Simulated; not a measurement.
# C₂H₇GaS: a few steps of dynamics

Aim: follow C₂H₇GaS for 20 steps with a Langevin thermostat (500 K) and see how far bonds stretch and how energy moves between motion and potential.

The runs use an electronic-structure code, Gaussian basis; BLYP/6-31G*.

### 1 The relaxed structure

An earlier PBE0-D4 in a triple-zeta def2 set relaxation fixed the geometry.

SMILES `CC[S][GaH2]`, 11 atoms, charge 0, spin multiplicity 1.

Atoms are counted from 1 here; the program's logs count them from 0.

Bond lengths: C1–C2 1.513 Å, C1–H5 1.092 Å, C1–H6 1.094 Å, C1–H7 1.092 Å, C2–S3 1.827 Å, C2–H8 1.092 Å, C2–H9 1.091 Å, S3–Ga4 2.185 Å, Ga4–H10 1.560 Å, Ga4–H11 1.566 Å. Angles: C2–C1–H5 110.9°, C2–C1–H6 110.4°, C2–C1–H7 111.1°, H5–C1–H6 108.0°, H5–C1–H7 107.9°, H6–C1–H7 108.4°, C1–C2–S3 113.0°, C1–C2–H8 110.8°, C1–C2–H9 111.2°, S3–C2–H8 105.1°, S3–C2–H9 109.1°, H8–C2–H9 107.3°, C2–S3–Ga4 102.4°, S3–Ga4–H10 116.9°, S3–Ga4–H11 116.7°, H10–Ga4–H11 126.4°.

### 2 The run

in.yaml

```yaml
crystal:
  periodic: [false, false, false]
  atoms:
    - {symbol: C, position_ang: [-0.746928, 1.227464, 0.530372]}
    - {symbol: C, position_ang: [-0.127665, -0.061602, 1.025744]}
    - {symbol: S, position_ang: [1.531827, -0.372576, 0.326670]}
    - {symbol: Ga, position_ang: [1.063757, -1.316403, -1.588037]}
    - {symbol: H, position_ang: [-0.934707, 1.182518, -0.544892]}
    - {symbol: H, position_ang: [-1.700887, 1.411098, 1.033526]}
    - {symbol: H, position_ang: [-0.088717, 2.077324, 0.720710]}
    - {symbol: H, position_ang: [0.020800, -0.030494, 2.107170]}
    - {symbol: H, position_ang: [-0.771294, -0.915805, 0.811056]}
    - {symbol: H, position_ang: [2.269237, -1.687918, -2.505153]}
    - {symbol: H, position_ang: [-0.450123, -1.570505, -1.896466]}
basis:
  gaussian: {orbitals: "6-31G*"}
magnetization: {spin_polarized: true, initial_magnetization: 0}
hamiltonian: {xc: {name: BLYP}}
md: {timestep: 1 fs, n_steps: 20, ensemble: nvt_langevin, temperature: 500, initial_velocities: maxwell_boltzmann, friction: 0.01, seed: 48}
```

Command:

```sh
$ dft run in.yaml --threads 4 --pin off --events-out ev --progress --plain --max-ram 10444MiB
```

Output:

```text
Functional definition: BLYP
  name "BLYP"
  cite "Becke, Phys. Rev. A 38, 3098 (1988) doi:10.1103/PhysRevA.38.3098"
  cite "Lee, Yang & Parr, Phys. Rev. B 37, 785 (1988) doi:10.1103/PhysRevB.37.785"
  parameter beta = 0.0042
  parameter a = 0.04918
  parameter b = 0.132
  parameter c = 0.2533
  parameter d = 0.349
  exchange = b88_x(beta = beta)
  correlation = lyp_c(a = a, b = b, c = c, d = d)
1252 factors; their error is unknown
mean field evaluation 1: about -65386.2902 eV, gradient 4.3e1 eV
mean field evaluation 2: about -65357.1740 eV, gradient 8.4e1 eV
mean field evaluation 4: about -65393.9816 eV, gradient 8.4e0 eV
mean field evaluation 8: about -65394.4339 eV, gradient 2.0e-1 eV
mean field evaluation 16: about -65394.3749 eV, gradient 2.1e-4 eV
mean field -65394.37491454 eV, -2403.1989522101 hartree, gradient 3.6e-5 eV, S^2 0.000000; 0 other end points of the search recorded, 0 dependent functions left out
the calculation of the forces begins
reference -65394.37527622 eV, -2403.1989655014 hartree; 33, 33 occupied and 65, 65 virtual orbitals, 1252 factors
md step     0: t =     0.00 fs  T =   454.5 K  F+E_penalty+E_count = -65394.37491454 eV  E_kin = 0.646300 eV  (31 SCF iters)
these checks for a lower state are left out or cut short: starts, cluster_reference, orbital_swaps, neighbouring_geometries, increment
1252 factors; their error is unknown
mean field -65394.33951373 eV, -2403.1976512543 hartree, gradient 1.8e-5 eV, S^2 0.000000; 0 other end points of the search recorded, 0 dependent functions left out
the calculation of the forces begins
reference -65394.33987510 eV, -2403.1976645345 hartree; 33, 33 occupied and 65, 65 virtual orbitals, 1252 factors
md step     1: t =     1.00 fs  T =   460.2 K  F+E_penalty+E_count = -65394.33951373 eV  E_kin = 0.654290 eV  (31 SCF iters)
these checks for a lower state are left out or cut short: starts, cluster_reference, orbital_swaps, neighbouring_geometries, increment
1252 factors; their error is unknown
mean field evaluation 32: about -65394.2730 eV, gradient 1.7e-5 eV
mean field -65394.27304295 eV, -2403.1952084980 hartree, gradient 1.7e-5 eV, S^2 0.000000; 0 other end points of the search recorded, 0 dependent functions left out
the calculation of the forces begins
reference -65394.27340404 eV, -2403.1952217679 hartree; 33, 33 occupied and 65, 65 virtual orbitals, 1252 factors
md step     2: t =     2.00 fs  T =   390.0 K  F+E_penalty+E_count = -65394.27304295 eV  E_kin = 0.554468 eV  (32 SCF iters)
these checks for a lower state are left out or cut short: starts, cluster_reference, orbital_swaps, neighbouring_geometries, increment
1252 factors; their error is unknown
mean field -65394.22969555 eV, -2403.1936155104 hartree, gradient 2.0e-5 eV, S^2 0.000000; 0 other end points of the search recorded, 0 dependent functions left out
the calculation of the forces begins
reference -65394.23005630 eV, -2403.1936287679 hartree; 33, 33 occupied and 65, 65 virtual orbitals, 1252 factors
md step     3: t =     3.00 fs  T =   374.4 K  F+E_penalty+E_count = -65394.22969555 eV  E_kin = 0.532358 eV  (31 SCF iters)
these checks for a lower state are left out or cut short: starts, cluster_reference, orbital_swaps, neighbouring_geometries, increment
1252 factors; their error is unknown
mean field -65394.21299056 eV, -2403.1930016136 hartree, gradient 1.8e-5 eV, S^2 0.000000; 0 other end points of the search recorded, 0 dependent functions left out
the calculation of the forces begins
reference -65394.21335096 eV, -2403.1930148581 hartree; 33, 33 occupied and 65, 65 virtual orbitals, 1252 factors
md step     4: t =     4.00 fs  T =   318.8 K  F+E_penalty+E_count = -65394.21299056 eV  E_kin = 0.453326 eV  (31 SCF iters)
these checks for a lower state are left out or cut short: starts, cluster_reference, orbital_swaps, neighbouring_geometries, increment
1252 factors; their error is unknown
mean field -65394.19604055 eV, -2403.1923787120 hartree, gradient 1.7e-5 eV, S^2 0.000000; 0 other end points of the search recorded, 0 dependent functions left out
the calculation of the forces begins
reference -65394.19640056 eV, -2403.1923919421 hartree; 33, 33 occupied and 65, 65 virtual orbitals, 1252 factors
md step     5: t =     5.00 fs  T =   314.5 K  F+E_penalty+E_count = -65394.19604055 eV  E_kin = 0.447226 eV  (32 SCF iters)
these checks for a lower state are left out or cut short: starts, cluster_reference, orbital_swaps, neighbouring_geometries, increment
1252 factors; their error is unknown
mean field -65394.16100022 eV, -2403.1910910039 hartree, gradient 1.8e-5 eV, S^2 0.000000; 0 other end points of the search recorded, 0 dependent functions left out
the calculation of the forces begins
reference -65394.16135978 eV, -2403.1911042174 hartree; 33, 33 occupied and 65, 65 virtual orbitals, 1252 factors
md step     6: t =     6.00 fs  T =   305.3 K  F+E_penalty+E_count = -65394.16100022 eV  E_kin = 0.434112 eV  (32 SCF iters)
these checks for a lower state are left out or cut short: starts, cluster_reference, orbital_swaps, neighbouring_geometries, increment
1252 factors; their error is unknown
mean field evaluation 64: about -65394.1063 eV, gradient 2.1e-1 eV
mean field -65394.10648111 eV, -2403.1890874633 hartree, gradient 1.9e-5 eV, S^2 0.000000; 0 other end points of the search recorded, 0 dependent functions left out
the calculation of the forces begins
reference -65394.10684024 eV, -2403.1891006610 hartree; 33, 33 occupied and 65, 65 virtual orbitals, 1252 factors
md step     7: t =     7.00 fs  T =   297.4 K  F+E_penalty+E_count = -65394.10648111 eV  E_kin = 0.422924 eV  (33 SCF iters)
these checks for a lower state are left out or cut short: starts, cluster_reference, orbital_swaps, neighbouring_geometries, increment
1252 factors; their error is unknown
mean field -65394.06545820 eV, -2403.1875798994 hartree, gradient 1.9e-5 eV, S^2 0.000000; 0 other end points of the search recorded, 0 dependent functions left out
the calculation of the forces begins
reference -65394.06581697 eV, -2403.1875930839 hartree; 33, 33 occupied and 65, 65 virtual orbitals, 1252 factors
md step     8: t =     8.00 fs  T =   265.1 K  F+E_penalty+E_count = -65394.06545820 eV  E_kin = 0.376990 eV  (32 SCF iters)
these checks for a lower state are left out or cut short: starts, cluster_reference, orbital_swaps, neighbouring_geometries, increment
1252 factors; their error is unknown
mean field -65394.06705113 eV, -2403.1876384383 hartree, gradient 2.0e-5 eV, S^2 0.000000; 0 other end points of the search recorded, 0 dependent functions left out
the calculation of the forces begins
reference -65394.06740958 eV, -2403.1876516111 hartree; 33, 33 occupied and 65, 65 virtual orbitals, 1252 factors
md step     9: t =     9.00 fs  T =   246.4 K  F+E_penalty+E_count = -65394.06705113 eV  E_kin = 0.350308 eV  (34 SCF iters)
these checks for a lower state are left out or cut short: starts, cluster_reference, orbital_swaps, neighbouring_geometries, increment
1252 factors; their error is unknown
mean field -65394.11068356 eV, -2403.1892419005 hartree, gradient 2.1e-5 eV, S^2 0.000000; 0 other end points of the search recorded, 0 dependent functions left out
the calculation of the forces begins
reference -65394.11104179 eV, -2403.1892550652 hartree; 33, 33 occupied and 65, 65 virtual orbitals, 1252 factors
md step    10: t =    10.00 fs  T =   298.1 K  F+E_penalty+E_count = -65394.11068356 eV  E_kin = 0.423787 eV  (34 SCF iters)
these checks for a lower state are left out or cut short: starts, cluster_reference, orbital_swaps, neighbouring_geometries, increment
1252 factors; their error is unknown
mean field evaluation 96: about -65394.1519 eV, gradient 2.2e-5 eV
mean field -65394.15190105 eV, -2403.1907566153 hartree, gradient 2.2e-5 eV, S^2 0.000000; 0 other end points of the search recorded, 0 dependent functions left out
the calculation of the forces begins
reference -65394.15225912 eV, -2403.1907697744 hartree; 33, 33 occupied and 65, 65 virtual orbitals, 1252 factors
md step    11: t =    11.00 fs  T =   336.5 K  F+E_penalty+E_count = -65394.15190105 eV  E_kin = 0.478396 eV  (34 SCF iters)
these checks for a lower state are left out or cut short: starts, cluster_reference, orbital_swaps, neighbouring_geometries, increment
1252 factors; their error is unknown
mean field -65394.14237166 eV, -2403.1904064170 hartree, gradient 2.3e-5 eV, S^2 0.000000; 0 other end points of the search recorded, 0 dependent functions left out
the calculation of the forces begins
reference -65394.14272962 eV, -2403.1904195715 hartree; 33, 33 occupied and 65, 65 virtual orbitals, 1252 factors
md step    12: t =    12.00 fs  T =   355.4 K  F+E_penalty+E_count = -65394.14237166 eV  E_kin = 0.505380 eV  (34 SCF iters)
these checks for a lower state are left out or cut short: starts, cluster_reference, orbital_swaps, neighbouring_geometries, increment
1252 factors; their error is unknown
mean field -65394.08672634 eV, -2403.1883614889 hartree, gradient 2.4e-5 eV, S^2 0.000000; 0 other end points of the search recorded, 0 dependent functions left out
the calculation of the forces begins
reference -65394.08708427 eV, -2403.1883746428 hartree; 33, 33 occupied and 65, 65 virtual orbitals, 1252 factors
md step    13: t =    13.00 fs  T =   338.2 K  F+E_penalty+E_count = -65394.08672634 eV  E_kin = 0.480885 eV  (33 SCF iters)
these checks for a lower state are left out or cut short: starts, cluster_reference, orbital_swaps, neighbouring_geometries, increment
1252 factors; their error is unknown
mean field -65394.06011687 eV, -2403.1873836089 hartree, gradient 2.5e-5 eV, S^2 0.000000; 0 other end points of the search recorded, 0 dependent functions left out
the calculation of the forces begins
reference -65394.06047482 eV, -2403.1873967636 hartree; 33, 33 occupied and 65, 65 virtual orbitals, 1252 factors
md step    14: t =    14.00 fs  T =   307.0 K  F+E_penalty+E_count = -65394.06011687 eV  E_kin = 0.436447 eV  (34 SCF iters)
these checks for a lower state are left out or cut short: starts, cluster_reference, orbital_swaps, neighbouring_geometries, increment
1252 factors; their error is unknown
mean field -65394.10358507 eV, -2403.1889810357 hartree, gradient 2.7e-5 eV, S^2 0.000000; 0 other end points of the search recorded, 0 dependent functions left out
the calculation of the forces begins
reference -65394.10394314 eV, -2403.1889941947 hartree; 33, 33 occupied and 65, 65 virtual orbitals, 1252 factors
md step    15: t =    15.00 fs  T =   340.0 K  F+E_penalty+E_count = -65394.10358507 eV  E_kin = 0.483484 eV  (33 SCF iters)
these checks for a lower state are left out or cut short: starts, cluster_reference, orbital_swaps, neighbouring_geometries, increment
1252 factors; their error is unknown
mean field evaluation 128: about -65394.1586 eV, gradient 1.4e-4 eV
mean field -65394.15864444 eV, -2403.1910044303 hartree, gradient 7.8e-6 eV, S^2 0.000000; 0 other end points of the search recorded, 0 dependent functions left out
the calculation of the forces begins
reference -65394.15900295 eV, -2403.1910176054 hartree; 33, 33 occupied and 65, 65 virtual orbitals, 1252 factors
md step    16: t =    16.00 fs  T =   413.5 K  F+E_penalty+E_count = -65394.15864444 eV  E_kin = 0.587893 eV  (35 SCF iters)
these checks for a lower state are left out or cut short: starts, cluster_reference, orbital_swaps, neighbouring_geometries, increment
1252 factors; their error is unknown
mean field -65394.16062378 eV, -2403.1910771698 hartree, gradient 8.1e-6 eV, S^2 0.000000; 0 other end points of the search recorded, 0 dependent functions left out
the calculation of the forces begins
reference -65394.16098304 eV, -2403.1910903722 hartree; 33, 33 occupied and 65, 65 virtual orbitals, 1252 factors
md step    17: t =    17.00 fs  T =   454.2 K  F+E_penalty+E_count = -65394.16062378 eV  E_kin = 0.645795 eV  (35 SCF iters)
these checks for a lower state are left out or cut short: starts, cluster_reference, orbital_swaps, neighbouring_geometries, increment
1252 factors; their error is unknown
mean field -65394.10746262 eV, -2403.1891235333 hartree, gradient 8.4e-6 eV, S^2 0.000000; 0 other end points of the search recorded, 0 dependent functions left out
the calculation of the forces begins
reference -65394.10782279 eV, -2403.1891367692 hartree; 33, 33 occupied and 65, 65 virtual orbitals, 1252 factors
1252 factors; their error is unknown
mean field evaluation 160: about -65394.1075 eV, gradient 3.4e-3 eV
mean field -65394.10746262 eV, -2403.1891235333 hartree, gradient 2.3e-5 eV, S^2 0.000000; 1 other end points of the search recorded, 0 dependent functions left out
the calculation of the forces begins
reference -65394.10782279 eV, -2403.1891367692 hartree; 33, 33 occupied and 65, 65 virtual orbitals, 1252 factors
md step    18: t =    18.00 fs  T =   396.5 K  F+E_penalty+E_count = -65394.10746262 eV  E_kin = 0.563711 eV  (33 SCF iters)
these checks for a lower state are left out or cut short: starts, cluster_reference, orbital_swaps, neighbouring_geometries, increment
1252 factors; their error is unknown
mean field -65394.05328317 eV, -2403.1871324753 hartree, gradient 8.8e-6 eV, S^2 0.000000; 0 other end points of the search recorded, 0 dependent functions left out
the calculation of the forces begins
reference -65394.05364418 eV, -2403.1871457421 hartree; 33, 33 occupied and 65, 65 virtual orbitals, 1252 factors
md step    19: t =    19.00 fs  T =   325.4 K  F+E_penalty+E_count = -65394.05328317 eV  E_kin = 0.462669 eV  (35 SCF iters)
these checks for a lower state are left out or cut short: starts, cluster_reference, orbital_swaps, neighbouring_geometries, increment
1252 factors; their error is unknown
mean field -65394.03208573 eV, -2403.1863534837 hartree, gradient 9.0e-6 eV, S^2 0.000000; 0 other end points of the search recorded, 0 dependent functions left out
the calculation of the forces begins
reference -65394.03244735 eV, -2403.1863667730 hartree; 33, 33 occupied and 65, 65 virtual orbitals, 1252 factors
1252 factors; their error is unknown
mean field evaluation 192: about -65394.0319 eV, gradient 2.3e-1 eV
mean field -65394.03208573 eV, -2403.1863534837 hartree, gradient 2.4e-5 eV, S^2 0.000000; 1 other end points of the search recorded, 0 dependent functions left out
the calculation of the forces begins
reference -65394.03244735 eV, -2403.1863667730 hartree; 33, 33 occupied and 65, 65 virtual orbitals, 1252 factors
md step    20: t =    20.00 fs  T =   299.8 K  F+E_penalty+E_count = -65394.03208573 eV  E_kin = 0.426329 eV  (33 SCF iters)
Total energy: -65394.03244735 eV, -2403.1863667730 hartree
Atom 0 at    -0.761804     1.229180     0.292895 Å, force     0.384386    -1.379649    -0.263298 eV/Å
Atom 1 at    -0.213281    -0.039684     1.065675 Å, force     0.835059     0.101735    -0.097555 eV/Å
Atom 2 at     1.630370    -0.293614     0.377637 Å, force    -0.627998    -0.338637     0.131852 eV/Å
Atom 3 at     1.064701    -1.315507    -1.577571 Å, force     0.694098     0.194881     0.264412 eV/Å
Atom 4 at    -0.575370     1.170977    -0.814780 Å, force    -0.301500    -0.331134     0.687143 eV/Å
Atom 5 at    -1.825689     1.399939     0.459626 Å, force    -0.390112     0.094486     0.194788 eV/Å
Atom 6 at    -0.179375     2.076788     0.605147 Å, force     0.273553     0.839080     0.448849 eV/Å
Atom 7 at    -0.059150     0.123726     2.210083 Å, force    -0.440580    -0.233851    -1.782013 eV/Å
Atom 8 at    -0.741910    -1.021477     0.853622 Å, force     0.268231     1.122636     0.340786 eV/Å
Atom 9 at     2.181140    -1.780324    -2.640350 Å, force    -0.310173     0.139546     0.335283 eV/Å
Atom 10 at    -0.486158    -1.392107    -1.611395 Å, force    -0.384963    -0.209093    -0.260248 eV/Å
Dipole moment:    -0.354603     0.024864    -0.027933 e Å
```

Run time: 27 s. Hardware: 4 threads of Intel Xeon Platinum 8488C, shared host.

### 3 Frames and traces

Step by step, with energies from the first frame:

| time (fs) | T (K) | potential (meV) | C2–S3 (Å) |
| --- | --- | --- | --- |
| 0.0 | 455 | 0.0 | 1.827 |
| 1.0 | 460 | 35.4 | 1.840 |
| 2.0 | 390 | 101.9 | 1.852 |
| 3.0 | 374 | 145.2 | 1.865 |
| 4.0 | 319 | 161.9 | 1.878 |
| 5.0 | 315 | 178.9 | 1.889 |
| 6.0 | 305 | 213.9 | 1.899 |
| 7.0 | 297 | 268.4 | 1.909 |
| 8.0 | 265 | 309.5 | 1.919 |
| 9.0 | 246 | 307.9 | 1.929 |
| 10.0 | 298 | 264.2 | 1.936 |
| 11.0 | 336 | 223.0 | 1.944 |
| 12.0 | 355 | 232.5 | 1.950 |
| 13.0 | 338 | 288.2 | 1.957 |
| 14.0 | 307 | 314.8 | 1.963 |
| 15.0 | 340 | 271.3 | 1.969 |
| 16.0 | 413 | 216.3 | 1.975 |
| 17.0 | 454 | 214.3 | 1.978 |
| 18.0 | 396 | 267.5 | 1.981 |
| 19.0 | 325 | 321.6 | 1.983 |
| 20.0 | 300 | 342.8 | 1.984 |

Positions (Å) and forces (eV/Å) at 20.0 fs:

```xyz
11

C    -0.762    1.229    0.293    0.384   -1.380   -0.263
C    -0.213   -0.040    1.066    0.835    0.102   -0.098
S     1.630   -0.294    0.378   -0.628   -0.339    0.132
Ga    1.065   -1.316   -1.578    0.694    0.195    0.264
H    -0.575    1.171   -0.815   -0.301   -0.331    0.687
H    -1.826    1.400    0.460   -0.390    0.094    0.195
H    -0.179    2.077    0.605    0.274    0.839    0.449
H    -0.059    0.124    2.210   -0.441   -0.234   -1.782
H    -0.742   -1.021    0.854    0.268    1.123    0.341
H     2.181   -1.780   -2.640   -0.310    0.140    0.335
H    -0.486   -1.392   -1.611   -0.385   -0.209   -0.260
```

### 4 Results

```
                         quantity                          value
                           length             20 steps of 1.0 fs
temperature, first and last frame                     455, 300 K
         temperature, second half  mean 351 K, from 298 to 454 K
           swing of the potential                        343 meV
                   range of C2–S3               1.827 to 1.984 Å
```

The temperature starts at 455 K and ranges from 246 to 460 K; in so small a system it swings widely. C2–S3 swings most, by 0.16 Å; no bond breaks. A run of 20 fs gives no averages.
